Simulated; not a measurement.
# AsH₂+ (singlet): correlated methods under varied settings at distance As1–H3 = 1.234 Å, part 2 of 2

Gaussian basis; the settings change from run to run. Earlier steps stand in the parts before.

### Step 7. CCSDT(Q)/B/6-31G

in.yaml reads:

```yaml
crystal:
  periodic: [false, false, false]
  atoms:
    - {symbol: As, position_ang: [0.000000, -0.025388, 0.002764]}
    - {symbol: H, position_ang: [0.000000, 1.047311, -1.088135]}
    - {symbol: H, position_ang: [0.000000, 0.839809, 0.882646]}
basis:
  gaussian: {orbitals: 6-31G}
total_charge: 1
magnetization: {spin_polarized: false}
hamiltonian: {xc: {name: PBE0}}
correlation: {method: ccsdt_q_b, electrons: outside_noble_gas, diis_vectors: 4}
scf: {omitted_lower_state_checks: [cluster_reference]}
```

Launch:

```sh
$ dft run in.yaml --threads 1 --pin off --events-out ev --progress --plain --max-ram 2393MiB
```

What it wrote:

```text
Functional definition: PBE0
  name "PBE0"
  cite "Adamo & Barone, J. Chem. Phys. 110, 6158 (1999) doi:10.1063/1.478522"
  cite "Perdew, Burke & Ernzerhof, Phys. Rev. Lett. 77, 3865 (1996) doi:10.1103/PhysRevLett.77.3865"
  parent pbe
  parameter a = 0.25
  parameter kappa = 0.804
  parameter beta = 0.06672455060314922
  exchange = (1 - a)*pbe_x(kappa = kappa, mu = beta*pi^2/3) + a*exact_x
  correlation = pbe_c(beta = beta)
these checks for a lower state are left out or cut short: cluster_reference
525 factors; integrals over basis functions are off by at most 4.1e-8 eV
mean field evaluation 1: about -60844.2848 eV, gradient 8.2e0 eV
mean field evaluation 2: about -60844.3421 eV, gradient 7.9e0 eV
mean field evaluation 4: about -60844.5132 eV, gradient 1.2e0 eV
mean field evaluation 8: about -60844.5142 eV, gradient 1.1e-3 eV
mean field -60844.51416460 eV, -2235.9946536560 hartree, gradient 1.1e-6 eV, S^2 0.000000; 0 other end points of the search recorded, 0 dependent functions left out
14 core orbitals not correlated: weight in the atoms' cores, before any rotation towards them, 0.998 or more for the frozen orbitals, at most 0.001 for the correlated occupied ones
reference -60806.43074061 eV, -2234.5951136384 hartree; 3, 3 occupied and 16, 16 virtual orbitals, 525 factors
second order -1.27145609 eV of doubles, -0.08916362 eV of singles
cycle   1  -1.66253498 eV  change   -3.1e-1 eV  update   5.0e-2
cycle   2  -1.83744002 eV  change   -1.7e-1 eV  update   2.3e-2
cycle   3  -1.84261932 eV  change   -5.2e-3 eV  update   6.8e-3
cycle   4  -1.84453672 eV  change   -1.9e-3 eV  update   2.7e-3
cycle   5  -1.84420395 eV  change    3.3e-4 eV  update   1.2e-3
cycle   6  -1.84422191 eV  change   -1.8e-5 eV  update   3.6e-4
cycle   7  -1.84422556 eV  change   -3.6e-6 eV  update   1.4e-4
cycle   8  -1.84422734 eV  change   -1.8e-6 eV  update   4.5e-5
cycle   9  -1.84420999 eV  change    1.7e-5 eV  update   2.0e-5
cycle  10  -1.84419745 eV  change    1.3e-5 eV  update   7.5e-6
cycle  11  -1.84419321 eV  change    4.2e-6 eV  update   3.0e-6
cycle  12  -1.84419222 eV  change    9.9e-7 eV  update   1.7e-6
cycle  13  -1.84419192 eV  change    3.0e-7 eV  update   9.2e-7
cycle  14  -1.84419168 eV  change    2.4e-7 eV  update   4.6e-7
perturbative correction -0.00095309 eV, -0.0000350254 hartree
Total energy: -60808.27588538 eV, -2234.6629214579 hartree
Checks for a lower state left out: cluster_reference
```

Run time: 1.2 s. Hardware: 1 thread of Arm Neoverse V1, shared host.

From the report: correlation -1.8451 eV; T1 0.014; largest double amplitude 0.11. The orbitals are Kohn-Sham ones, so correlation energy and T1 don't compare with those on Hartree-Fock orbitals.

### Step 8. CCSD on RHF/cc-pVDZ

in.yaml reads:

```yaml
crystal:
  periodic: [false, false, false]
  atoms:
    - {symbol: As, position_ang: [0.000000, -0.025388, 0.002764]}
    - {symbol: H, position_ang: [0.000000, 1.047311, -1.088135]}
    - {symbol: H, position_ang: [0.000000, 0.839809, 0.882646]}
basis:
  gaussian: {orbitals: cc-pVDZ}
total_charge: 1
magnetization: {spin_polarized: false}
correlation: {method: ccsd, electrons: valence}
output: {forces: true}
```

The command is unchanged.

What it wrote:

```text
Functional definition: HF
  name "HF"
  cite "Fock, Z. Phys. 61, 126 (1930) doi:10.1007/BF01340294"
  parent pbe
  exchange = exact_x
  correlation = 0
415 factors; integrals over basis functions are off by at most 1.1e-3 eV
mean field evaluation 1: about -60815.4770 eV, gradient 7.6e0 eV
mean field evaluation 2: about -60815.4776 eV, gradient 7.6e0 eV
mean field evaluation 4: about -60815.7075 eV, gradient 3.0e-1 eV
mean field evaluation 8: about -60815.7083 eV, gradient 2.5e-6 eV
mean field -60815.70834489 eV, -2234.9360593072 hartree, gradient 6.6e-6 eV, S^2 0.000000; 0 other end points of the search recorded, 0 dependent functions left out; unrestricted orbitals would lower it
mean field evaluation 16: about -60815.6905 eV, gradient 1.0e1 eV
9 core orbitals not correlated: weight in the atoms' cores, before any rotation towards them, 1.000 or more for the frozen orbitals, at most 0.000 for the correlated occupied ones
reference -60815.70834489 eV, -2234.9360593072 hartree; 8, 8 occupied and 20, 20 virtual orbitals, 415 factors
second order -2.85099437 eV of doubles, -0.00000000 eV of singles
cycle   1  -3.31625153 eV  change   -4.7e-1 eV  update   5.6e-2
cycle   2  -3.52797328 eV  change   -2.1e-1 eV  update   2.4e-2
cycle   3  -3.53856991 eV  change   -1.1e-2 eV  update   7.7e-3
cycle   4  -3.54008893 eV  change   -1.5e-3 eV  update   2.9e-3
cycle   5  -3.54007015 eV  change    1.9e-5 eV  update   1.0e-3
cycle   6  -3.53996588 eV  change    1.0e-4 eV  update   3.0e-4
cycle   7  -3.54006830 eV  change   -1.0e-4 eV  update   8.2e-5
cycle   8  -3.54005235 eV  change    1.6e-5 eV  update   2.1e-5
cycle   9  -3.54004644 eV  change    5.9e-6 eV  update   6.6e-6
cycle  10  -3.54004928 eV  change   -2.8e-6 eV  update   2.1e-6
the calculation of the forces begins
Total energy: -60819.24839417 eV, -2235.0661537186 hartree
Atom 0 at     0.000000    -0.025388     0.002764 Å, force     0.000000    -7.483000    -7.920501 eV/Å
Atom 1 at     0.000000     1.047311    -1.088135 Å, force     0.000000    -0.130004    -0.059866 eV/Å
Atom 2 at     0.000000     0.839809     0.882646 Å, force     0.000000     7.613005     7.980367 eV/Å
Dipole moment:    -0.000000     0.214929     0.021643 e Å
```

It took 0.84 s on 1 thread of Arm Neoverse V1, shared host.

From the report: correlation -3.5400 eV; T1 0.007; largest double amplitude 0.09.

### Step 9. CISD/6-31G*

Edit in.yaml of step 8 so:

```diff
@@ -7,6 +7,6 @@
 basis:
-  gaussian: {orbitals: cc-pVDZ}
+  gaussian: {orbitals: "6-31G*"}
 total_charge: 1
-magnetization: {spin_polarized: false}
-correlation: {method: ccsd, electrons: valence}
+hamiltonian: {pseudopotentials: {relativity: none}}
+correlation: {active_space: {ras: {orbitals: [17, 0, 22], electrons: 34, max_holes: 2, max_particles: 2}, fixed_orbitals: true}}
 output: {forces: true}
```

Same command.

What it wrote:

```text
Functional definition: HF
  name "HF"
  cite "Fock, Z. Phys. 61, 126 (1930) doi:10.1007/BF01340294"
  parent pbe
  exchange = exact_x
  correlation = 0
395 factors; integrals over basis functions are off by at most 5.4e-4 eV
mean field evaluation 1: about -60808.2086 eV, gradient 8.8e0 eV
mean field evaluation 2: about -60808.2088 eV, gradient 8.8e0 eV
mean field evaluation 4: about -60808.4351 eV, gradient 1.2e0 eV
mean field evaluation 8: about -60808.4373 eV, gradient 7.8e-7 eV
mean field -60808.43732633 eV, -2234.6688543035 hartree, gradient 7.3e-6 eV, S^2 0.000000; 0 other end points of the search recorded, 0 dependent functions left out
reference -60808.43732633 eV, -2234.6688543035 hartree; 17, 17 occupied and 22, 22 virtual orbitals, 395 factors
state -60815.95080834 eV, -2234.9449696746 hartree
the calculation of the forces begins
Total energy: -60815.95080834 eV, -2234.9449696746 hartree
Atom 0 at     0.000000    -0.025388     0.002764 Å, force     0.000000    -7.795389    -8.184220 eV/Å
Atom 1 at     0.000000     1.047311    -1.088135 Å, force     0.000000    -0.105329    -0.069200 eV/Å
Atom 2 at     0.000000     0.839809     0.882646 Å, force    -0.000000     7.900719     8.253419 eV/Å
Dipole moment:     0.000000     0.244110     0.029882 e Å
```

Run time: 13 s. Hardware: 1 thread of Arm Neoverse V1, shared host.

From the report: 107,117 determinants.

### Step 10. BCCD/pcseg-2

in.yaml reads:

```yaml
crystal:
  periodic: [false, false, false]
  atoms:
    - {symbol: As, position_ang: [0.000000, -0.025388, 0.002764]}
    - {symbol: H, position_ang: [0.000000, 1.047311, -1.088135]}
    - {symbol: H, position_ang: [0.000000, 0.839809, 0.882646]}
basis:
  gaussian: {orbitals: pcseg-2, fitting: {mean_field: def2-universal-jkfit}}
total_charge: 1
magnetization: {spin_polarized: true, initial_magnetization: 0}
hamiltonian: {xc: {name: B3LYP}}
correlation: {method: bccd, electrons: outside_noble_gas}
output: {forces: true}
```

Same command.

What it wrote:

```text
Functional definition: B3LYP
  name "B3LYP"
  cite "Stephens, Devlin, Chabalowski & Frisch, J. Phys. Chem. 98, 11623 (1994) doi:10.1021/j100096a001"
  cite "Becke, Phys. Rev. A 38, 3098 (1988) doi:10.1103/PhysRevA.38.3098"
  cite "Lee, Yang & Parr, Phys. Rev. B 37, 785 (1988) doi:10.1103/PhysRevB.37.785"
  cite "Vosko, Wilk & Nusair, Can. J. Phys. 58, 1200 (1980) doi:10.1139/p80-159"
  parameter a0 = 0.2
  parameter ax = 0.72
  parameter ac = 0.81
  exchange = (1 - a0 - ax)*slater_x + ax*b88_x + a0*exact_x
  correlation = (1 - ac)*vwn_rpa_c + ac*lyp_c
302 factors; integrals over basis functions are off by at most 1.3e0 eV
mean field evaluation 1: about -60863.9325 eV, gradient 1.1e1 eV
mean field evaluation 2: about -60863.9325 eV, gradient 1.1e1 eV
mean field evaluation 4: about -60864.6403 eV, gradient 1.2e0 eV
mean field evaluation 8: about -60864.6426 eV, gradient 5.1e-3 eV
mean field evaluation 16: about -60864.5015 eV, gradient 1.0e0 eV
mean field -60864.64256424 eV, -2236.7343586994 hartree, gradient 8.2e-7 eV, S^2 0.000000; 2 other end points of the search recorded, 0 dependent functions left out
14 core orbitals not correlated: weight in the atoms' cores, before any rotation towards them, 0.999 or more for the frozen orbitals, at most 0.000 for the correlated occupied ones
reference -60816.62033259 eV, -2234.9695742369 hartree; 3, 3 occupied and 54, 54 virtual orbitals, 302 factors
second order -3.06668277 eV of doubles, -0.14840130 eV of singles
cycle   1  -3.65620036 eV  change   -4.4e-1 eV  update   5.1e-2
cycle   2  -3.83047959 eV  change   -1.7e-1 eV  update   2.1e-2
cycle   3  -3.84362169 eV  change   -1.3e-2 eV  update   7.5e-3
cycle   4  -3.84505414 eV  change   -1.4e-3 eV  update   3.0e-3
cycle   5  -3.84459098 eV  change    4.6e-4 eV  update   1.0e-3
cycle   6  -3.84479749 eV  change   -2.1e-4 eV  update   2.7e-4
cycle   7  -3.84481973 eV  change   -2.2e-5 eV  update   8.3e-5
cycle   8  -3.84481114 eV  change    8.6e-6 eV  update   2.4e-5
cycle   9  -3.84480555 eV  change    5.6e-6 eV  update   7.0e-6
cycle  10  -3.84480710 eV  change   -1.6e-6 eV  update   2.5e-6
cycle  11  -3.84480708 eV  change    2.1e-8 eV  update   9.1e-7
cycle  12  -3.84480696 eV  change    1.2e-7 eV  update   3.0e-7
cycle  13  -3.84480680 eV  change    1.7e-7 eV  update   8.0e-8
the calculation of the forces begins
Total energy: -60820.46513939 eV, -2235.1108682805 hartree
Atom 0 at     0.000000    -0.025388     0.002764 Å, force     0.000000    -7.419861    -7.915339 eV/Å
Atom 1 at     0.000000     1.047311    -1.088135 Å, force     0.000000    -0.158800    -0.032600 eV/Å
Atom 2 at     0.000000     0.839809     0.882646 Å, force     0.000000     7.578661     7.947939 eV/Å
Dipole moment:     0.000000     0.204754     0.021039 e Å
```

It took 6.5 s on 1 thread of Arm Neoverse V1, shared host; peak memory 0.25 GiB.

From the report: ⟨S²⟩ of the determinant 0.000 (pure singlet: 0.00); correlation -3.8448 eV; largest double amplitude 0.09.

### Step 11. The runs in one table


```
                              level         correlated  functions  energy (eV)  from FCI (meV)    time
               CCSD on RHF/def2-SVP  outside noble gas         42  -60812.0757                  0.54 s
            CCSDT(Q) on RHF/cc-pVDZ  outside noble gas         37  -60818.8586             0.6  0.94 s
    BCCD/cc-pVDZ (on PBE0 orbitals)  outside noble gas         37  -60818.6738                  0.94 s
                  CASCI(2,3)/6-31G*                            39  -60808.6300                  0.48 s
 HF/pcseg-2 (beside a point charge)                            71  -60812.1686                  0.36 s
CCSDT(Q)/B/6-31G (on PBE0 orbitals)  outside noble gas         33  -60808.2759                   1.2 s
                CCSD on RHF/cc-pVDZ            valence         37  -60819.2484                  0.84 s
                        CISD/6-31G*                all         39  -60815.9508                    13 s
   BCCD/pcseg-2 (on B3LYP orbitals)  outside noble gas         71  -60820.4651                   6.5 s
```

### Step 12. What came out

This closing draws on all 2 parts.

| quantity | value |
| --- | --- |
| runs | 9 |
| quickest | HF/pcseg-2 (beside a point charge), 0.36 s |
| slowest | CISD/6-31G*, 13 s |

In words: Total energies in different bases, with other cores or another treatment of relativity can't be set against each other. «valence» and «outside noble gas» are the program's key words; the logs give how many orbitals each freezes, and for Ga to Kr the 3d shell needn't follow the word's plain sense. CISD/6-31G* took 36 times as long as HF/pcseg-2 (beside a point charge); the jobs differ in more than the method.
